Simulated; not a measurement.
**Os: stress in a strained cell**

Os is deformed so: equal xx and yy strain of +1 %. What stress and forces result, by LAPW, PAW and all-electron datasets made for the crystal?

Method: DFT PBEsol, scalar-relativistic.

### Step 1. The system as given

The structure is hexagonal, space group P6_3/mmc (No. 194). Conventional cell: a = 2.734 Å, b = 2.734 Å, c = 4.320 Å, α = 90.00°, β = 90.00°, γ = 120.00°. Os (site symmetry -6m2) has 12 Os at 2.68 to 2.73 Å as nearest neighbours.

Coordinates:

```cif
data_structure
_symmetry_space_group_name_H-M 'P 1'
_symmetry_Int_Tables_number 1
_cell_length_a 2.7341
_cell_length_b 2.7341
_cell_length_c 4.3197
_cell_angle_alpha 90.000
_cell_angle_beta 90.000
_cell_angle_gamma 120.000
_cell_volume 27.96
loop_
_atom_site_label
_atom_site_type_symbol
_atom_site_fract_x
_atom_site_fract_y
_atom_site_fract_z
_atom_site_occupancy
Os1 Os 0.33333 0.66667 0.25000 1
Os2 Os 0.66667 0.33333 0.75000 1
```

Atoms are numbered in the order of the input: Os1, Os2.

### Step 2. The deformed structure

Space group P6_3/mmc before, P6_3/mmc after.

### Step 3. Full-potential LAPW

input.yaml reads:

```yaml
crystal:
  lattice:
    - [2.7614409753, 0.0, 0.0]
    - [-1.3807204877, 2.3914780356, 0.0]
    - [0.0, 0.0, 4.3197]
  atoms:
    - { symbol: Os, position: [0.3333333333, 0.6666666667, 0.25] }
    - { symbol: Os, position: [0.6666666667, 0.3333333333, 0.75] }
kpoints:
  mp_grid: { grid: [17, 17, 10] }
  band_path:
    path:
      - [0.0, 0.0, 0.0]
      - [0.5, 0.0, 0.0]
      - [0.3333333333, 0.3333333333, 0.0]
      - [0.0, 0.0, 0.0]
      - [0.0, 0.0, 0.5]
      - [0.5, 0.0, 0.5]
      - [0.3333333333, 0.3333333333, 0.5]
      - [0.0, 0.0, 0.5]
      - [0.5, 0.0, 0.5]
    npoints: 5
scf:
  occupations: { method: fermi_dirac, width: 0.08 }
hamiltonian:
  xc: pbesol
  pseudopotentials: { kind: all_electron, lapw: { basis_error: 0.001 } }
output:
  forces: true
  stress: true
  eigenvalues: true
```

Command:

```sh
dft run input.yaml --threads 1 --pin off --max-ram 3072MiB --backend cpu --events-out ev --progress --plain --runs-dir out
```

Log:

```text
LAPW: plane waves up to 8.759 Å⁻¹, error target 1.0e-3 eV per atom; small_component_spin mean_spin; Os in spheres of 1.342 Å, 40 of its electrons in bands, Dirac shells []
Engine: dft
Pseudopotentials: kind: all_electron
Pseudopotential: Os, LAPW, valence charge 40, Koelling and Harmon's equation, gaussian nucleus
Functional definition: PBEsol
  exchange = pbesol_x
  correlation = pbesol_c
Crystal: 2 atoms, lattice volume = 28.527 Å³
Basis set: ecut = 292.3217411692062 eV, 313 PW (Γ), exchange–correlation at level 2
Bands: 48, of which v1, the nominal top of the filled ones, is band 40 counted from 1 (39 counted from 0)
Symmetry: 24 space group operations
Space group: P63/mmc (ITA 194), of the structure as read, at distance tolerance 3.1e-5 Å
k-points: 198 of 2890
Non-local potential: Os, projectors of the file, none
Initial density: superposition of atomic densities (chi_scale 0.1, normalization cell)
Initial wavefunctions: plane waves of lowest kinetic energy (no species holds an atomic orbital)
Functional: x = pbesol(κ = 0.804, μ = 0.12345679012345678), c = pbesol(β = 0.046)
iter 1 solved again at ethr=1.38e-4 eV; its pass at ethr=1.00e-1 eV (dr2=1.10e-1 eV) is discarded
SCF iter   1: F=—  HF=-938585.244124 eV  |F-HF|=—  |Δ(HF+E_count)|=         —  Δρ=2.97e-2  dr2=1.11e-1  ethr=1.38e-4  ⟨swp⟩=3.0  Hψ=60317  notcnv=0
preconditioner: auto → Kerker (q_TF=auto, 3.240 Å⁻¹)  [metal: Δε(μ)=0.026 eV  Ē_g=41.702 eV  σ=0.080 eV  W_gap=0.08  n_scr=22 (ndim 8)  ℏωp=52.0 eV  f_vac=0.000  D(μ)=1.18/eV (n_scr^D=8)]
SCF iter   2: F=—  HF=-938584.896998 eV  |F-HF|=—  |Δ(HF+E_count)|=   3.47e-1  Δρ=1.19e-2  dr2=2.35e-2  ethr=1.38e-4  ⟨swp⟩=2.2  Hψ=29282  notcnv=0
SCF iter   3: F=—  HF=-938584.881107 eV  |F-HF|=—  |Δ(HF+E_count)|=   1.59e-2  Δρ=8.10e-3  dr2=1.23e-2  ethr=2.93e-5  ⟨swp⟩=2.0  Hψ=27833  notcnv=0
SCF iter   4: F=—  HF=-938584.878923 eV  |F-HF|=—  |Δ(HF+E_count)|=   2.18e-3  Δρ=4.42e-3  dr2=4.45e-3  ethr=1.54e-5  ⟨swp⟩=2.0  Hψ=27833  notcnv=0
iter 5 solved again at ethr=4.74e-7 eV; its pass at ethr=5.56e-6 eV (dr2=3.79e-4 eV) is discarded
SCF iter   5: F=—  HF=-938584.878899 eV  |F-HF|=—  |Δ(HF+E_count)|=   2.37e-5  Δρ=1.18e-3  dr2=3.79e-4  ethr=4.74e-7  ⟨swp⟩=2.0  Hψ=47350  notcnv=0
SCF iter   6: F=—  HF=-938584.878911 eV  |F-HF|=—  |Δ(HF+E_count)|=   1.18e-5  Δρ=2.64e-4  dr2=1.45e-5  ethr=4.74e-7  ⟨swp⟩=2.0  Hψ=27833  notcnv=0
SCF iter   7: F=—  HF=-938584.878910 eV  |F-HF|=—  |Δ(HF+E_count)|=   1.09e-6  Δρ=6.19e-5  dr2=1.16e-6  ethr=1.82e-8  ⟨swp⟩=2.0  Hψ=27833  notcnv=0
SCF iter   8: F=-938584.878910 eV  HF=-938584.878910 eV  |F-HF|=3.76e-8  |Δ(HF+E_count)|=   2.36e-7  Δρ=1.67e-5  dr2=7.80e-8  ethr=1.46e-9  ⟨swp⟩=2.0  Hψ=27833  notcnv=0
SCF 1 converged in 8 iterations: F = -938584.878910 eV  dr2 = 7.80e-8
NSCF: frozen V_eff on 41 k-points
SCF converged after 8 iterations
Free energy (F): -938584.878910 eV
Harris-Foulkes:  -938584.878910 eV  (|F-HF|=3.76e-8)
Internal energy: -938584.851526 eV  (E = F + TS)
E sigma→0 (E₀):  -938584.865218 eV
Entropy (-TS):   -0.027384 eV (-13.692 meV/atom)
Fermi energy:    31.869793 eV
--- Per-component energies (eV) ---
  E_band       = -5079.657642
  E_kinetic    = 1058223.103860
  E_xc         = -18248.091162
  E_electrostatic = -1978559.864224  (all electrons and nuclei)
  E_smearing   = -0.027384  (= −TS)
  E_closure    = 0.000000  (closes the sum)
  E_atoms      = -938560.931176  (free atoms, spherical and without spin; not in F)
  Σ components = -938584.878910   (vs F -938584.878910, Δ=0.00e0)
  Basis errors (estimates in eV, not in F): energy 2.3e-4 per atom: plane waves 2.0e-4 (1.0e-4 summed), levels above the bands 9.1e-74, relativity 6.4e-8, radial functions 2.4e-5, core shells 1.1e-6; eigenvalues (radial functions only) 2.9e-6; not estimated: angular momenta, meshes, grids; target (lapw.basis_error) 1.0e-3; muffin-tin radii Os 1.342 Å
--- Forces (eV/Å), atoms counted from 1 ---
  atom   1  Os     0.00000000    -0.00000000     0.00000000
  atom   2  Os    -0.00000000     0.00000000     0.00000000
  max |Σ_I F_I| component: 1.85e-17 eV/Å
--- Stress (GPa, compression-positive) ---
      -11.890035       0.000000       0.000000
        0.000000     -11.890035       0.000000
        0.000000       0.000000      -7.464387
  P = ⅓ Tr σ = -10.4148 GPa (-104.148 kbar)
--- Band table (eV; the first three rows and the last of 198) ---
  k-point 0: bands = ["-235.5233", "-235.5233", "-235.5092", "-235.5092", "-235.5092", "-235.5092", "-235.5092", "-235.5092", "-235.5092", "-235.5092", "-54.7577", "-54.6466", "-15.2890", "-15.2797", "-15.2797", "-15.2773", "-15.2759", "-15.2749", "-15.2672", "-15.2672", "-15.2671", "-15.2671", "-15.2660", "-15.2660", "-15.2601", "-15.2590", "-14.7147", "-13.8388", "-13.8388", "-13.6634", "-13.6634", "-13.5921", "21.0193", "24.1965", "28.8324", "28.8324", "29.2094", "29.6800", "29.6800", "30.2194", "30.2194", "31.9336", "33.4758", "33.4758", "40.7234", "45.0862", "47.6627", "48.8089"]
  k-point 1: bands = ["-235.5233", "-235.5233", "-235.5092", "-235.5092", "-235.5092", "-235.5092", "-235.5092", "-235.5092", "-235.5092", "-235.5092", "-54.7550", "-54.6493", "-15.2888", "-15.2799", "-15.2799", "-15.2779", "-15.2758", "-15.2747", "-15.2691", "-15.2691", "-15.2667", "-15.2667", "-15.2644", "-15.2644", "-15.2601", "-15.2590", "-14.6887", "-13.8345", "-13.8345", "-13.6677", "-13.6677", "-13.6213", "21.1444", "24.2140", "28.7438", "28.7438", "29.1342", "29.5937", "29.5937", "30.4206", "30.4206", "31.5139", "33.4979", "33.4979", "41.3053", "44.8121", "48.2443", "48.3648"]
  k-point 2: bands = ["-235.5233", "-235.5233", "-235.5092", "-235.5092", "-235.5092", "-235.5092", "-235.5092", "-235.5092", "-235.5092", "-235.5092", "-54.7471", "-54.6573", "-15.2882", "-15.2801", "-15.2801", "-15.2793", "-15.2756", "-15.2743", "-15.2716", "-15.2716", "-15.2655", "-15.2655", "-15.2628", "-15.2628", "-15.2600", "-15.2591", "-14.6128", "-13.8222", "-13.8222", "-13.7053", "-13.6803", "-13.6803", "21.5087", "24.2430", "28.5915", "28.5915", "28.9292", "29.3715", "29.3715", "30.5434", "30.9006", "30.9006", "33.5156", "33.5156", "42.7787", "44.4197", "47.4143", "49.4797"]
  k-point 197: bands = ["-235.5233", "-235.5233", "-235.5092", "-235.5092", "-235.5092", "-235.5092", "-235.5092", "-235.5092", "-235.5092", "-235.5092", "-54.6455", "-54.6455", "-15.2797", "-15.2797", "-15.2793", "-15.2793", "-15.2777", "-15.2777", "-15.2741", "-15.2741", "-15.2657", "-15.2657", "-15.2641", "-15.2641", "-15.2634", "-15.2634", "-14.4926", "-14.4926", "-14.2128", "-14.2128", "-13.7896", "-13.7896", "26.0081", "26.0081", "27.0505", "27.0505", "28.4483", "28.4483", "30.5357", "30.5357", "33.4194", "33.4194", "39.6074", "39.6074", "41.0195", "41.0195", "43.1794", "43.1794"]
```

Run time: 81 s. Hardware: 1 thread of Arm Neoverse V2, shared host; peak memory 0.79 GiB.

This run gives: pressure -10.41 GPa; no gap.

[end of part 1 of 2]
